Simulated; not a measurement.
# SnClF: a relaxation, part 2 of 3

The task: find the equilibrium cell of SnClF.

DFT PBEsol, scalar-relativistic, plane waves, PAW.

### 3 Relaxing cell and atoms

Contents of input.yaml:

```yaml
crystal:
  lattice:
    - [4.054978, 0.0, 0.0]
    - [0.0, 4.054978, 0.0]
    - [0.0, 0.0, 7.36387]
  atoms:
    - { symbol: Sn, position: [0.0, 0.5, 0.79639] }
    - { symbol: Sn, position: [0.5, 0.0, 0.20361] }
    - { symbol: Cl, position: [0.5, 0.0, 0.650633] }
    - { symbol: Cl, position: [0.0, 0.5, 0.349367] }
    - { symbol: F, position: [0.5, 0.5, 0.0] }
    - { symbol: F, position: [0.0, 0.0, 0.0] }
basis:
  ecutwfc: 420
kpoints:
  mp_grid: { grid: [6, 6, 4] }
hamiltonian:
  xc: pbesol
scf:
  occupations: { method: gaussian, width: 0.02 }
output:
  forces: true
  stress: true
  eigenvalues: true
relax:
  adjacent_minimum: "off"
  f_tol: 0.005
  max_steps: 80
  cell: { stress_tol: 0.05 }
```

On the command line:

```bash
$ dft run input.yaml --threads 1 --pin off --max-ram 2560MiB --backend cpu --events-out ev --progress --plain --runs-dir out
```

Output:

```text
Warning: RAYON_NUM_THREADS=1 ignored (pool sized by the plan → 1); use --threads N
Engine: dft, x86_64-unknown-linux-gnu
Pseudopotentials: kind: paw
Pseudopotential: Sn, paw, valence charge 14, recommended cutoff 420 eV (normal), Sn.paw
Pseudopotential: Cl, paw, valence charge 7, recommended cutoff 420 eV (normal), Cl.paw
Pseudopotential: F, paw, valence charge 7, recommended cutoff 420 eV (normal), F.paw
Functional definition: PBEsol
  exchange = pbesol_x
  correlation = pbesol_c
Crystal: 6 atoms, lattice volume = 121.083 Å³
Basis set: ecut = 420 eV, 2393 PW (Γ), exchange–correlation on 60×60×100 points (8 copies of the dense FFT grid, shifted against one another)
Bands: 34, of which v1, the nominal top of the filled ones, is band 28 counted from 1 (27 counted from 0)
Symmetry: 16 space group operations
Space group: P4/nmm (ITA 129), of the structure as read, at distance tolerance 4.9e-5 Å
k-points: 30 of 144
Non-local potential: Sn, projectors of the file, l = 0: 2, l = 1: 2, l = 2: 2, l = 3: 2
Non-local potential: Cl, projectors of the file, l = 0: 2, l = 1: 2, l = 2: 2
Non-local potential: F, projectors of the file, l = 0: 2, l = 1: 2, l = 2: 1
PAW form: soft (Blöchl's): semilocal exchange-correlation on the pseudo side does not see the compensation charge
PAW frozen core: Sn, regenerated for the run's functional, and the local potential with it (the file was generated under x = pbe(κ = 0.804, μ = 0.2195149727645171), c = pbe(β = 0.06672455060314922))
PAW frozen core: Cl, regenerated for the run's functional, and the local potential with it (the file was generated under x = pbe(κ = 0.804, μ = 0.2195149727645171), c = pbe(β = 0.06672455060314922))
PAW frozen core: F, regenerated for the run's functional, and the local potential with it (the file was generated under x = pbe(κ = 0.804, μ = 0.2195149727645171), c = pbe(β = 0.06672455060314922))
PAW one-centre angular grid: Sn, 590 points (default); XC on 64 Gauss nodes
PAW one-centre angular grid: Cl, 110 points (default); XC on 64 Gauss nodes
PAW one-centre angular grid: F, 110 points (default); XC on 64 Gauss nodes
Initial density: superposition of atomic densities (neutral atoms: chi_scale 0, normalization atom), corrected by the library's trained network
Initial wavefunctions: pseudopotential atomic-orbital guess
Functional: x = pbesol(κ = 0.804, μ = 0.12345679012345678), c = pbesol(β = 0.046)
SCF iter   1: F=—  HF=-15626.147687 eV  |F-HF|=—  |Δ(HF+E_count)|=         —  Δρ=1.10e-2  dr2=1.13e-1  ethr=1.77e-3  ⟨swp⟩=7.4  Hψ=4385  notcnv=0
preconditioner: auto → Resta (q_TF=auto, 2.399 Å⁻¹)  ε∞=3.5  [insulator: Δε(μ)=2.419 eV  Ē_g=15.975 eV  σ=0.020 eV  W_gap=1.00  n_scr=36 (ndim 8)  ℏωp=25.3 eV  f_vac=0.013  D(μ)=0.00/eV (n_scr^D=0)  ε∞_Penn≈3.5]
SCF iter   2: F=—  HF=-15626.120587 eV  |F-HF|=—  |Δ(HF+E_count)|=   2.71e-2  Δρ=3.91e-3  dr2=1.41e-2  ethr=2.02e-4  ⟨swp⟩=2.0  Hψ=2228  notcnv=0  defer=52
SCF iter   3: F=—  HF=-15626.117993 eV  |F-HF|=—  |Δ(HF+E_count)|=   2.59e-3  Δρ=9.95e-4  dr2=1.11e-3  ethr=2.52e-5  ⟨swp⟩=2.0  Hψ=1927  notcnv=0  defer=52
SCF iter   4: F=—  HF=-15626.118053 eV  |F-HF|=—  |Δ(HF+E_count)|=   6.00e-5  Δρ=4.08e-4  dr2=1.62e-4  ethr=1.97e-6  ⟨swp⟩=2.9  Hψ=1825  notcnv=0  defer=52
SCF iter   5: F=—  HF=-15626.118133 eV  |F-HF|=—  |Δ(HF+E_count)|=   7.97e-5  Δρ=7.01e-5  dr2=7.65e-6  ethr=2.89e-7  ⟨swp⟩=2.1  Hψ=1290  notcnv=0  defer=52
SCF iter   6: F=—  HF=-15626.118121 eV  |F-HF|=—  |Δ(HF+E_count)|=   1.20e-5  Δρ=2.22e-5  dr2=7.31e-7  ethr=1.37e-8  ⟨swp⟩=2.0  Hψ=1738  notcnv=0  defer=52
SCF iter   7: F=-15626.118122 eV  HF=-15626.118122 eV  |F-HF|=2.02e-9  |Δ(HF+E_count)|=   9.43e-7  Δρ=3.80e-6  dr2=2.52e-8  ethr=1.79e-10  ⟨swp⟩=9.9  Hψ=4867  notcnv=0
SCF 1 converged in 7 iterations: F = -15626.118122 eV  dr2 = 2.52e-8
relax step   1: F+E_penalty+E_count = -15626.11812169 eV  Δ(F+E_penalty+E_count) = +0.000e0 eV  max|allowed force component| = 1.991e-1 eV/Å  Δτ_max = 0.0000 Å  P = -3.363 GPa  Ω = 121.083 Å³  (7 SCF iters, dr2 threshold 1.00e-7 eV, accepted)
Crystal: 6 atoms, lattice volume = 111.821 Å³
Basis set: ecut = 420 eV, 2177 PW (Γ), exchange–correlation on 60×60×100 points (8 copies of the dense FFT grid, shifted against one another)
Initial density: handed on by an earlier stage of this run
Initial wavefunctions: those handed on with the density
iter 1 solved again at ethr=3.25e-4 eV; its pass at ethr=3.10e-3 eV (dr2=1.82e-1 eV) is discarded
SCF iter   1: F=—  HF=-15626.236381 eV  |F-HF|=—  |Δ(HF+E_count)|=         —  Δρ=8.44e-3  dr2=1.81e-1  ethr=3.25e-4  ⟨swp⟩=1.3  Hψ=5088  notcnv=0
preconditioner: auto → Resta (q_TF=auto, 2.431 Å⁻¹)  ε∞=3.5  [insulator: Δε(μ)=2.232 eV  Ē_g=16.481 eV  σ=0.020 eV  W_gap=1.00  n_scr=36 (ndim 8)  ℏωp=26.3 eV  f_vac=0.006  D(μ)=0.00/eV (n_scr^D=0)  ε∞_Penn≈3.5]
SCF iter   2: F=—  HF=-15626.200651 eV  |F-HF|=—  |Δ(HF+E_count)|=   3.57e-2  Δρ=3.75e-3  dr2=4.17e-2  ethr=3.23e-4  ⟨swp⟩=2.1  Hψ=1205  notcnv=0
SCF iter   3: F=—  HF=-15626.187849 eV  |F-HF|=—  |Δ(HF+E_count)|=   1.28e-2  Δρ=9.91e-4  dr2=2.31e-3  ethr=7.45e-5  ⟨swp⟩=2.7  Hψ=1481  notcnv=0  defer=36
SCF iter   4: F=—  HF=-15626.187296 eV  |F-HF|=—  |Δ(HF+E_count)|=   5.53e-4  Δρ=2.39e-4  dr2=5.47e-5  ethr=4.13e-6  ⟨swp⟩=2.2  Hψ=1628  notcnv=0  defer=50
SCF iter   5: F=—  HF=-15626.187276 eV  |F-HF|=—  |Δ(HF+E_count)|=   1.99e-5  Δρ=6.70e-5  dr2=4.15e-6  ethr=9.77e-8  ⟨swp⟩=2.0  Hψ=1726  notcnv=0  defer=50
SCF iter   6: F=-15626.187277 eV  HF=-15626.187277 eV  |F-HF|=1.01e-7  |Δ(HF+E_count)|=   1.12e-6  Δρ=1.74e-5  dr2=2.61e-7  ethr=1.07e-9  ⟨swp⟩=9.2  Hψ=4950  notcnv=0
SCF 2 converged in 6 iterations: F = -15626.187277 eV  dr2 = 2.61e-7
relax step   2: F+E_penalty+E_count = -15626.18727700 eV  Δ(F+E_penalty+E_count) = -6.916e-2 eV  max|allowed force component| = 2.254e-1 eV/Å  Δτ_max = 0.0137 Å  P = +1.859 GPa  Ω = 111.821 Å³  energy of the carried Pulay correction = +1.350e-2 eV  (6 SCF iters, dr2 threshold 6.00e-7 eV, accepted)
Crystal: 6 atoms, lattice volume = 114.690 Å³
Basis set: ecut = 420 eV, 2217 PW (Γ), exchange–correlation on 60×60×100 points (8 copies of the dense FFT grid, shifted against one another)
iter 1 solved again at ethr=3.07e-5 eV; its pass at ethr=3.10e-3 eV (dr2=1.72e-2 eV) is discarded
SCF iter   1: F=—  HF=-15626.206338 eV  |F-HF|=—  |Δ(HF+E_count)|=         —  Δρ=2.72e-3  dr2=1.70e-2  ethr=3.07e-5  ⟨swp⟩=1.6  Hψ=5114  notcnv=0
preconditioner: auto → Resta (q_TF=auto, 2.421 Å⁻¹)  ε∞=3.5  [insulator: Δε(μ)=2.346 eV  Ē_g=16.334 eV  σ=0.020 eV  W_gap=1.00  n_scr=36 (ndim 8)  ℏωp=25.9 eV  f_vac=0.008  D(μ)=0.00/eV (n_scr^D=0)  ε∞_Penn≈3.5]
SCF iter   2: F=—  HF=-15626.202169 eV  |F-HF|=—  |Δ(HF+E_count)|=   4.17e-3  Δρ=2.03e-3  dr2=2.99e-3  ethr=3.04e-5  ⟨swp⟩=2.0  Hψ=1539  notcnv=0
SCF iter   3: F=—  HF=-15626.201354 eV  |F-HF|=—  |Δ(HF+E_count)|=   8.15e-4  Δρ=6.79e-4  dr2=1.08e-3  ethr=5.34e-6  ⟨swp⟩=2.0  Hψ=2040  notcnv=0
SCF iter   4: F=—  HF=-15626.200980 eV  |F-HF|=—  |Δ(HF+E_count)|=   3.74e-4  Δρ=1.47e-4  dr2=1.90e-5  ethr=1.92e-6  ⟨swp⟩=2.6  Hψ=1447  notcnv=0
SCF iter   5: F=—  HF=-15626.200961 eV  |F-HF|=—  |Δ(HF+E_count)|=   1.96e-5  Δρ=4.94e-5  dr2=2.07e-6  ethr=3.39e-8  ⟨swp⟩=2.4  Hψ=1777  notcnv=0
SCF iter   6: F=-15626.200962 eV  HF=-15626.200962 eV  |F-HF|=5.01e-8  |Δ(HF+E_count)|=   1.46e-6  Δρ=1.00e-5  dr2=8.83e-8  ethr=1.07e-9  ⟨swp⟩=6.3  Hψ=4162  notcnv=0
SCF 3 converged in 6 iterations: F = -15626.200962 eV  dr2 = 8.83e-8
relax step   3: F+E_penalty+E_count = -15626.20096201 eV  Δ(F+E_penalty+E_count) = -1.369e-2 eV  max|allowed force component| = 3.088e-2 eV/Å  Δτ_max = 0.0154 Å  P = -0.162 GPa  Ω = 114.690 Å³  energy of the carried Pulay correction = +9.208e-3 eV  (6 SCF iters, dr2 threshold 6.00e-7 eV, accepted)
Crystal: 6 atoms, lattice volume = 114.477 Å³
iter 1 solved again at ethr=2.02e-7 eV; its pass at ethr=3.10e-3 eV (dr2=1.13e-4 eV) is discarded
SCF iter   1: F=—  HF=-15626.201535 eV  |F-HF|=—  |Δ(HF+E_count)|=         —  Δρ=2.65e-4  dr2=1.09e-4  ethr=2.02e-7  ⟨swp⟩=2.1  Hψ=4782  notcnv=0
preconditioner: auto → Resta (q_TF=auto, 2.422 Å⁻¹)  ε∞=3.5  [insulator: Δε(μ)=2.340 eV  Ē_g=16.343 eV  σ=0.020 eV  W_gap=1.00  n_scr=36 (ndim 8)  ℏωp=26.0 eV  f_vac=0.008  D(μ)=0.00/eV (n_scr^D=0)  ε∞_Penn≈3.5]
SCF iter   2: F=—  HF=-15626.201501 eV  |F-HF|=—  |Δ(HF+E_count)|=   3.33e-5  Δρ=1.76e-4  dr2=2.27e-5  ethr=1.94e-7  ⟨swp⟩=2.5  Hψ=1651  notcnv=0
SCF iter   3: F=—  HF=-15626.201472 eV  |F-HF|=—  |Δ(HF+E_count)|=   2.99e-5  Δρ=6.21e-5  dr2=8.00e-6  ethr=4.06e-8  ⟨swp⟩=2.4  Hψ=1794  notcnv=0
SCF iter   4: F=—  HF=-15626.201469 eV  |F-HF|=—  |Δ(HF+E_count)|=   2.56e-6  Δρ=1.60e-5  dr2=3.02e-7  ethr=1.43e-8  ⟨swp⟩=2.5  Hψ=1350  notcnv=0
SCF iter   5: F=-15626.201469 eV  HF=-15626.201469 eV  |F-HF|=1.44e-8  |Δ(HF+E_count)|=   4.26e-9  Δρ=5.71e-6  dr2=2.42e-8  ethr=1.53e-10  ⟨swp⟩=5.0  Hψ=3863  notcnv=0
SCF 4 converged in 5 iterations: F = -15626.201469 eV  dr2 = 2.42e-8
relax step   4: F+E_penalty+E_count = -15626.20146905 eV  Δ(F+E_penalty+E_count) = -5.070e-4 eV  max|allowed force component| = 2.748e-3 eV/Å  Δτ_max = 0.0025 Å  P = -0.013 GPa  Ω = 114.477 Å³  energy of the carried Pulay correction = +9.523e-3 eV  (5 SCF iters, dr2 threshold 8.58e-8 eV, accepted)
Basis set: ecut = 420 eV, 2217 PW (Γ), exchange–correlation on 54×54×100 points (8 copies of the dense FFT grid, shifted against one another)
Initial wavefunctions: pseudopotential atomic-orbital guess (no wavefunctions were taken with the density)
iter 1 solved again at ethr=3.32e-8 eV; its pass at ethr=3.10e-3 eV (dr2=1.86e-5 eV) is discarded
SCF iter   1: F=—  HF=-15626.194621 eV  |F-HF|=—  |Δ(HF+E_count)|=         —  Δρ=2.94e-4  dr2=1.42e-5  ethr=3.32e-8  ⟨swp⟩=4.0  Hψ=7604  notcnv=0
SCF iter   2: F=—  HF=-15626.194618 eV  |F-HF|=—  |Δ(HF+E_count)|=   3.29e-6  Δρ=1.30e-4  dr2=5.51e-6  ethr=2.54e-8  ⟨swp⟩=2.0  Hψ=1845  notcnv=0
SCF iter   3: F=—  HF=-15626.194617 eV  |F-HF|=—  |Δ(HF+E_count)|=   1.15e-6  Δρ=6.49e-5  dr2=6.71e-7  ethr=9.84e-9  ⟨swp⟩=2.0  Hψ=1253  notcnv=0
SCF iter   4: F=—  HF=-15626.194615 eV  |F-HF|=—  |Δ(HF+E_count)|=   1.14e-6  Δρ=3.27e-6  dr2=5.00e-9  ethr=1.20e-9  ⟨swp⟩=2.0  Hψ=1776  notcnv=0
SCF iter   5: F=—  HF=-15626.194615 eV  |F-HF|=—  |Δ(HF+E_count)|=   3.07e-9  Δρ=9.79e-7  dr2=9.28e-10  ethr=8.93e-12  ⟨swp⟩=2.0  Hψ=1799  notcnv=0
SCF iter   6: F=-15626.194615 eV  HF=-15626.194615 eV  |F-HF|=2.18e-11  |Δ(HF+E_count)|=  6.44e-10  Δρ=2.02e-7  dr2=4.97e-11  ethr=1.00e-12  ⟨swp⟩=3.3  Hψ=3958  notcnv=0
SCF 5 converged in 6 iterations: F = -15626.194615 eV  dr2 = 4.97e-11
relax step   5: F+E_penalty+E_count = -15626.19461540 eV  Δ(F+E_penalty+E_count) = +6.854e-3 eV  max|allowed force component| = 2.658e-3 eV/Å  Δτ_max = 0.0000 Å  P = -0.135 GPa  Ω = 114.477 Å³  stress off target by 1.35e-1 GPa  SCF on the basis re-selected at this cell (its energy is not comparable with the rows above)  (6 SCF iters)
basis re-selected at this cell: Δ(F+E_penalty+E_count) = +6.854e-3 eV, ΔP = -0.121 GPa vs the last step (what re-selecting the basis moved, of the pressure what is left beyond the Pulay correction that the steps carried, after the strain that the cell walked since its last selection, with what the two solves' SCF thresholds leave and, on support functions, any second-order correction that the steps lacked; it is no measure of the basis error at this ecutwfc). The dense FFT grid was sized anew with the basis: this SCF ran on 27×27×50 points, the steps before it on 30×30×50, so part of this shift can come from that change (see relax.cell in the input reference). This SCF's stress stands 1.35e-1 GPa from its target on what of the cell is left free (relax.cell.stress_tol is 5.00e-2 GPa) and its largest allowed force component is 2.66e-3 eV/Å (relax.f_tol is 5.00e-3 eV/Å): not within both, so this SCF does not close the relaxation
Crystal: 6 atoms, lattice volume = 114.213 Å³
iter 1 solved again at ethr=4.62e-7 eV; its pass at ethr=3.10e-3 eV (dr2=2.59e-4 eV) is discarded
SCF iter   1: F=—  HF=-15626.195210 eV  |F-HF|=—  |Δ(HF+E_count)|=         —  Δρ=3.05e-4  dr2=2.58e-4  ethr=4.62e-7  ⟨swp⟩=2.2  Hψ=4775  notcnv=0
preconditioner: auto → Resta (q_TF=auto, 2.423 Å⁻¹)  ε∞=3.5  [insulator: Δε(μ)=2.338 eV  Ē_g=16.351 eV  σ=0.020 eV  W_gap=1.00  n_scr=36 (ndim 8)  ℏωp=26.0 eV  f_vac=0.008  D(μ)=0.00/eV (n_scr^D=0)  ε∞_Penn≈3.5]
SCF iter   2: F=—  HF=-15626.195158 eV  |F-HF|=—  |Δ(HF+E_count)|=   5.25e-5  Δρ=1.77e-4  dr2=2.06e-5  ethr=4.60e-7  ⟨swp⟩=2.9  Hψ=1872  notcnv=0
SCF iter   3: F=—  HF=-15626.195138 eV  |F-HF|=—  |Δ(HF+E_count)|=   2.02e-5  Δρ=4.99e-5  dr2=5.47e-6  ethr=3.67e-8  ⟨swp⟩=2.1  Hψ=1794  notcnv=0
SCF iter   4: F=—  HF=-15626.195136 eV  |F-HF|=—  |Δ(HF+E_count)|=   1.57e-6  Δρ=2.05e-5  dr2=5.66e-7  ethr=9.76e-9  ⟨swp⟩=2.3  Hψ=1425  notcnv=0
SCF iter   5: F=-15626.195136 eV  HF=-15626.195136 eV  |F-HF|=7.11e-10  |Δ(HF+E_count)|=   1.40e-7  Δρ=4.44e-6  dr2=2.87e-8  ethr=8.14e-11  ⟨swp⟩=3.0  Hψ=4194  notcnv=0
SCF 6 converged in 5 iterations: F = -15626.195136 eV  dr2 = 2.87e-8
relax step   6: F+E_penalty+E_count = -15626.19513580 eV  Δ(F+E_penalty+E_count) = -5.204e-4 eV  max|allowed force component| = 2.750e-3 eV/Å  Δτ_max = 0.0016 Å  P = -0.009 GPa  Ω = 114.213 Å³  energy of the carried Pulay correction = +3.903e-4 eV  (5 SCF iters, dr2 threshold 4.56e-8 eV, accepted)
iter 1 solved again at ethr=3.02e-8 eV; its pass at ethr=3.10e-3 eV (dr2=1.69e-5 eV) is discarded
SCF iter   1: F=—  HF=-15626.194776 eV  |F-HF|=—  |Δ(HF+E_count)|=         —  Δρ=1.68e-5  dr2=7.14e-8  ethr=3.02e-8  ⟨swp⟩=3.9  Hψ=7569  notcnv=0
preconditioner: auto → Resta (q_TF=auto, 2.423 Å⁻¹)  ε∞=3.5  [insulator: Δε(μ)=2.338 eV  Ē_g=16.352 eV  σ=0.020 eV  W_gap=1.00  n_scr=36 (ndim 8)  ℏωp=26.0 eV  f_vac=0.008  D(μ)=0.00/eV (n_scr^D=0)  ε∞_Penn≈3.5]
SCF iter   2: F=—  HF=-15626.194763 eV  |F-HF|=—  |Δ(HF+E_count)|=   1.28e-5  Δρ=7.47e-6  dr2=2.62e-8  ethr=1.27e-10  ⟨swp⟩=2.0  Hψ=1861  notcnv=0
SCF iter   3: F=—  HF=-15626.194763 eV  |F-HF|=—  |Δ(HF+E_count)|=   8.38e-9  Δρ=3.72e-6  dr2=5.91e-9  ethr=4.67e-11  ⟨swp⟩=2.1  Hψ=1416  notcnv=0
SCF iter   4: F=—  HF=-15626.194763 eV  |F-HF|=—  |Δ(HF+E_count)|=   3.09e-9  Δρ=5.88e-7  dr2=6.01e-10  ethr=1.06e-11  ⟨swp⟩=2.0  Hψ=1447  notcnv=0
SCF iter   5: F=—  HF=-15626.194763 eV  |F-HF|=—  |Δ(HF+E_count)|=  1.89e-10  Δρ=2.41e-7  dr2=7.75e-11  ethr=1.07e-12  ⟨swp⟩=2.6  Hψ=1794  notcnv=0
SCF iter   6: F=-15626.194763 eV  HF=-15626.194763 eV  |F-HF|=0.00e0  |Δ(HF+E_count)|=  5.46e-11  Δρ=4.32e-8  dr2=1.68e-12  ethr=1.00e-12  ⟨swp⟩=4.0  Hψ=3272  notcnv=0
SCF 7 converged in 6 iterations: F = -15626.194763 eV  dr2 = 1.68e-12
relax step   7: F+E_penalty+E_count = -15626.19476320 eV  Δ(F+E_penalty+E_count) = +3.726e-4 eV  max|allowed force component| = 2.856e-3 eV/Å  Δτ_max = 0.0000 Å  P = -0.013 GPa  Ω = 114.213 Å³  stress off target by 1.57e-2 GPa  SCF on the basis re-selected at this cell (its energy is not comparable with the rows above)  (6 SCF iters)
basis re-selected at this cell: Δ(F+E_penalty+E_count) = +3.726e-4 eV, ΔP = -0.004 GPa vs the last step (what re-selecting the basis moved, of the pressure what is left beyond the Pulay correction that the steps carried, after the strain that the cell walked since its last selection, with what the two solves' SCF thresholds leave and, on support functions, any second-order correction that the steps lacked; it is no measure of the basis error at this ecutwfc). This SCF's stress stands 1.57e-2 GPa from its target on what of the cell is left free (relax.cell.stress_tol is 5.00e-2 GPa) and its largest allowed force component is 2.86e-3 eV/Å (relax.f_tol is 5.00e-3 eV/Å): within both
SCF converged after 6 iterations
Free energy (F): -15626.194763 eV
Harris-Foulkes:  -15626.194763 eV  (|F-HF|=0.00e0)
Internal energy: -15626.194763 eV  (E = F + TS)
E sigma→0 (E₀):  -15626.194763 eV
Fermi energy:    7.554266 eV
--- Per-component energies (eV) ---
  E_band       = -290.480328
  E_kinetic    = 1101.800580
  E_local      = -3828.774597  (includes V_loc(G=0)·N_el)
  E_nonlocal   = 142.284685
  E_hartree    = 1875.053924
  E_xc         = -1130.186346
  E_vxc        = -641.293972  (∫ρ·V_xc dr)
  E_paw        = -9788.098923  (= ΣΔE_a)
  E_vpaw       = -814.609043  (= ΣTr[D̂ρ^β])
  E_aug_tail   = 0.004213  (compensation charges beyond the density's cutoff)
  E_ewald      = -3999.089729
  E_core_change = 0.811429  (= ΣΔE_core)
  E_smearing   = -0.000000  (= −TS)
  E_closure    = 0.000000  (closes the sum)
  Σ components = -15626.194763   (vs F -15626.194763, Δ=0.00e0)
--- Forces (eV/Å), atoms counted from 1 ---
  atom   1  Sn     0.00000000     0.00000000    -0.00285559
  atom   2  Sn     0.00000000     0.00000000     0.00285559
  atom   3  Cl     0.00000000     0.00000000    -0.00179357
  atom   4  Cl     0.00000000     0.00000000     0.00179357
  atom   5  F      0.00000000     0.00000000     0.00000000
  atom   6  F      0.00000000     0.00000000     0.00000000
  max |Σ_I F_I| component: 2.17e-19 eV/Å
--- Stress (GPa, compression-positive) ---
       -0.011852       0.000000       0.000000
        0.000000      -0.011852       0.000000
        0.000000       0.000000      -0.015740
  P = ⅓ Tr σ = -0.0131 GPa (-0.131 kbar)
--- Band table (eV; the first three rows and the last of 30) ---
  k-point 0: bands = ["-16.3933", "-15.9170", "-13.9910", "-13.9843", "-13.9778", "-13.9778", "-13.9747", "-13.9568", "-13.9568", "-13.9537", "-13.9484", "-13.8151", "-7.9651", "-7.4609", "-0.4999", "1.2137", "1.2137", "1.8994", "2.4442", "2.9696", "2.9696", "3.7396", "3.9863", "4.0094", "4.0094", "4.4946", "4.4946", "5.8188", "9.7407", "10.7745", "12.0226", "12.0226", "12.7150", "12.9624"]
  k-point 1: bands = ["-16.3932", "-15.9170", "-13.9911", "-13.9834", "-13.9774", "-13.9774", "-13.9755", "-13.9572", "-13.9572", "-13.9536", "-13.9485", "-13.8150", "-7.9844", "-7.4416", "-0.3926", "1.2242", "1.2242", "1.5392", "2.4436", "2.9686", "2.9686", "3.6885", "3.8916", "3.8916", "4.4448", "4.6096", "4.6096", "5.9296", "9.1872", "10.6920", "12.1254", "12.1254", "12.8311", "12.8311"]
  k-point 2: bands = ["-16.3931", "-15.9170", "-13.9912", "-13.9822", "-13.9769", "-13.9769", "-13.9766", "-13.9577", "-13.9577", "-13.9536", "-13.9485", "-13.8150", "-8.0023", "-7.4236", "-0.2569", "1.2130", "1.2350", "1.2350", "2.4435", "2.9674", "2.9674", "3.6422", "3.8027", "3.8027", "4.6956", "4.6956", "4.9015", "6.0064", "8.7231", "10.5071", "12.2961", "12.2961", "12.6316", "12.6316"]
  k-point 29: bands = ["-16.1686", "-16.1686", "-13.9837", "-13.9837", "-13.9638", "-13.9638", "-13.9599", "-13.9599", "-13.9436", "-13.9436", "-13.8141", "-13.8141", "-7.3439", "-7.3439", "-0.5985", "-0.5985", "1.1073", "1.1073", "3.2338", "3.2338", "3.3424", "3.3424", "3.4158", "3.4158", "3.6708", "3.6708", "4.6952", "4.6952", "10.7281", "10.7281", "11.4891", "11.4891", "12.1961", "12.1961"]
--- Relaxed structure (5 steps of the walk, 5 accepted, 2 SCFs on fresh bases) ---
  F+E_penalty+E_count = -15626.19476320 eV   max|allowed force component| = 2.856e-3 eV/Å   (the final SCF, on the basis selected at the relaxed cell)
  cell:  # Å, volume = 114.2129 Å³
    - [3.971258665484591, 5.919693436586716e-35, 0.0]
    - [5.919693436586716e-35, 3.971258665484591, 0.0]
    - [0.0, 0.0, 7.2420017858213654]
  atoms:
    - { symbol: Sn, position: [-1.7439734604101138e-35, 0.5, 0.7959391445413903] }
    - { symbol: Sn, position: [0.5, -4.638227288324771e-36, 0.20406085545860977] }
    - { symbol: Cl, position: [0.5, 2.0408200068629e-36, 0.6512405411193954] }
    - { symbol: Cl, position: [3.339523647593836e-36, 0.5, 0.3487594588806045] }
    - { symbol: F, position: [0.5, 0.5, 3.9262042829309667e-20] }
    - { symbol: F, position: [2.7087247363816656e-35, -9.276454576649543e-37, 3.9262042829309245e-20] }
```

It took 2.2 min on 1 thread of Intel Xeon at 2.50GHz (Skylake/Cascade Lake), shared host; peak memory 0.46 GiB.

Step by step:

```
step  energy from step 1 (eV/cell)  largest force component (eV/Å)  pressure (GPa)  volume (Å³)
   1                        0.0000                          0.1991           -3.36       121.08
   2                       -0.0692                          0.2254            1.86       111.82
   3                       -0.0828                          0.0309           -0.16       114.69
   4                       -0.0833                          0.0027           -0.01       114.48
   5                       -0.0765                          0.0027           -0.13       114.48
   6                       -0.0770                          0.0027           -0.01       114.21
   7                       -0.0766                          0.0029           -0.01       114.21
```

Step 1 is the start. Steps 5, 7 each repeat the geometry before them on a plane-wave basis chosen anew, so the energy can jump there without any move.

|  | before | after | change |
| --- | --- | --- | --- |
| a (Å) | 4.055 | 3.971 | -2.1 % |
| b (Å) | 4.055 | 3.971 | -2.1 % |
| c (Å) | 7.364 | 7.242 | -1.7 % |
| volume (Å³/atom) | 20.18 | 19.04 | -5.7 % |
| shortest distance (Å) | 2.522 | 2.475 | -1.8 % |
| space group (0.01 Å) | P4/nmm | P4/nmm | same |

Forces and stress were held to the start's 16 operations: a distortion of lower symmetry was not tested.

(Continued in part 3 of 3.)
